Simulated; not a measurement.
# Molecular dynamics of H2SeO4

Input file:

```yaml
accuracy: low
crystal:
  lattice:
    - [4.6233, 0.0, 0.0]
    - [0.0, 8.1807, 0.0]
    - [0.0, 0.0, 8.5416]
  atoms:
    - { symbol: H, position: [0.52709328, 0.3067093, 0.33047743] }
    - { symbol: H, position: [0.72222108, 0.23936598, 0.74715573] }
    - { symbol: H, position: [0.4025687, 0.70500306, 0.80072144] }
    - { symbol: H, position: [0.71951513, 0.78744403, 0.24680119] }
    - { symbol: H, position: [0.74982801, 0.54082244, 0.47133744] }
    - { symbol: H, position: [0.34260442, 1.01080642, 0.4967888] }
    - { symbol: H, position: [0.78093001, 0.43706771, 0.03743196] }
    - { symbol: H, position: [0.13124127, 0.00449272, 0.98105372] }
    - { symbol: Se, position: [0.18135472, 0.51929736, 0.36126178] }
    - { symbol: Se, position: [0.78571215, 0.9964448, 0.63171916] }
    - { symbol: Se, position: [0.34476657, 0.4615358, 0.9024244] }
    - { symbol: Se, position: [0.69839636, 0.02458572, 0.10436667] }
    - { symbol: O, position: [0.30214461, 0.31606202, 0.31406503] }
    - { symbol: O, position: [0.90239693, 0.1792459, 0.75059188] }
    - { symbol: O, position: [0.23729731, 0.65138689, 0.83904717] }
    - { symbol: O, position: [0.56086358, 0.84942004, 0.18173524] }
    - { symbol: O, position: [0.90804103, 0.46448163, 0.49036917] }
    - { symbol: O, position: [0.50618535, 0.10544482, 0.49799048] }
    - { symbol: O, position: [0.57560069, 0.46790676, 0.06326393] }
    - { symbol: O, position: [-0.03428617, 0.92656795, 0.98581422] }
    - { symbol: O, position: [0.45809154, 0.63582455, 0.39075681] }
    - { symbol: O, position: [1.09601939, 0.93888147, 0.56827223] }
    - { symbol: O, position: [0.03639804, 0.38058013, 0.94015667] }
    - { symbol: O, position: [0.42571364, 0.10471377, 0.00333728] }
    - { symbol: O, position: [-0.00112207, 0.60185285, 0.22014083] }
    - { symbol: O, position: [0.59616659, 0.86034633, 0.74292924] }
    - { symbol: O, position: [0.50813656, 0.37396949, 0.74622428] }
    - { symbol: O, position: [0.8481691, 0.13211837, 0.2593891] }
basis:
  ecutwfc: 420.0
kpoints:
  mp_grid: { grid: [2, 2, 2] }
hamiltonian:
  xc: pbe
scf:
  occupations: { method: fermi_dirac, width: 0.05 }
  lower_state_search: "off"
md:
  timestep: 0.5
  n_steps: 400
  ensemble: nve
  temperature: 1170.0
  initial_velocities: maxwell_boltzmann
  seed: 791558
```

Command:

```bash
$ dft run input.yaml --threads 2 --pin off --max-ram 5120MiB --backend cpu --events-out ev --progress --plain --runs-dir out
```

It goes on from the last frame of an earlier run, with new velocities.

Output, in part (step lines):

```
md step     0: t =     0.00 fs  T =  1170.0 K  F+E_penalty+E_count = -31058.30363018 eV  E_kin = 4.083323 eV  conserved = -31054.22030682 eV  (11 SCF iters)
md step     1: t =     0.50 fs  T =  1197.6 K  F+E_penalty+E_count = -31058.40225788 eV  E_kin = 4.179637 eV  conserved = -31054.22262068 eV  (10 SCF iters)
md step     2: t =     1.00 fs  T =  1217.5 K  F+E_penalty+E_count = -31058.47321706 eV  E_kin = 4.249257 eV  conserved = -31054.22396011 eV  (10 SCF iters)
md step     3: t =     1.50 fs  T =  1224.4 K  F+E_penalty+E_count = -31058.49695296 eV  E_kin = 4.273218 eV  conserved = -31054.22373480 eV  (10 SCF iters)
md step     4: t =     2.00 fs  T =  1219.6 K  F+E_penalty+E_count = -31058.47820736 eV  E_kin = 4.256372 eV  conserved = -31054.22183527 eV  (10 SCF iters)
md step     5: t =     2.50 fs  T =  1211.3 K  F+E_penalty+E_count = -31058.44674644 eV  E_kin = 4.227565 eV  conserved = -31054.21918137 eV  (6 SCF iters)
md step     6: t =     3.00 fs  T =  1210.2 K  F+E_penalty+E_count = -31058.44175969 eV  E_kin = 4.223737 eV  conserved = -31054.21802315 eV  (5 SCF iters)
md step     7: t =     3.50 fs  T =  1220.5 K  F+E_penalty+E_count = -31058.47926720 eV  E_kin = 4.259564 eV  conserved = -31054.21970298 eV  (5 SCF iters)
[... lines left out ...]
md step   400: t =   200.00 fs  T =   970.8 K  F+E_penalty+E_count = -31057.61144622 eV  E_kin = 3.388008 eV  conserved = -31054.22343834 eV  (9 SCF iters)
```

The steps, from the saved trajectory:

```tsv
time (fs)	T (K)	potential energy less start (eV)	conserved less start (meV/atom)
0	1170	0.000	0.00
6.5	1182	-0.038	0.09
13	1119	0.176	0.00
19.5	933	0.831	0.12
26	1067	0.358	-0.03
32.5	1142	0.093	-0.12
39	1076	0.328	0.04
45.5	1214	-0.156	-0.13
52	979	0.667	-0.06
58.5	1112	0.200	-0.04
65	1086	0.292	-0.09
71.5	834	1.173	0.06
78	1195	-0.087	-0.04
84.5	1192	-0.075	0.13
91	1072	0.343	0.06
97.5	1036	0.466	-0.04
104	1122	0.168	0.09
110.5	1199	-0.103	-0.13
117	1127	0.151	-0.02
123.5	1103	0.237	0.11
130	1093	0.267	-0.05
136.5	1174	-0.015	-0.07
143	855	1.101	0.10
149.5	1055	0.401	-0.01
156	1178	-0.032	-0.12
162.5	1092	0.271	0.03
169	1143	0.091	-0.11
175.5	1132	0.137	0.11
182	999	0.602	0.15
188.5	957	0.740	-0.17
195	941	0.792	-0.19
```

The run went to its last step. The conserved energy stayed within 0.29 meV per atom of its start (net change -0.11 meV per atom), so the integration is sound. A run of 0.2 ps of so small a system gives no equilibrium averages. Limits of this set-up: coarse k mesh, low accuracy level.

Mean squared displacements from the first frame to the last, about the centre of mass: H 0.85 Å², Se 0.38 Å², O 0.65 Å².

Last frame:

```xyz
28
Lattice="4.6233 0.0000 0.0000 0.0000 8.1807 0.0000 0.0000 0.0000 8.5416" Properties=species:S:1:pos:R:3
H 1.353 2.319 3.190
H 3.414 1.480 6.159
H 1.598 5.434 6.179
H 3.539 6.546 0.839
H 3.221 4.214 4.694
H 1.110 7.513 3.943
H 4.009 3.155 -0.531
H 1.168 0.308 8.265
Se 0.663 4.570 3.563
Se 3.201 7.504 5.127
Se 1.698 3.772 7.501
Se 3.708 0.641 0.941
O 1.702 3.258 3.123
O 4.138 0.701 5.982
O 0.801 5.055 6.677
O 2.923 7.195 1.323
O 4.077 3.875 4.630
O 1.488 -0.011 4.672
O 2.768 4.109 0.110
O 0.450 7.956 8.765
O 1.716 5.687 4.295
O 4.040 7.097 3.826
O 0.360 2.769 8.052
O 2.748 1.286 -0.167
O 0.117 5.006 2.128
O 2.902 6.498 6.344
O 2.394 2.983 6.314
O 4.192 1.476 2.107
```

Time of the run: 23 min on 2 threads of Intel(R) Xeon(R) Platinum 8488C (Sapphire Rapids), on a shared host, peak memory 1 GiB.
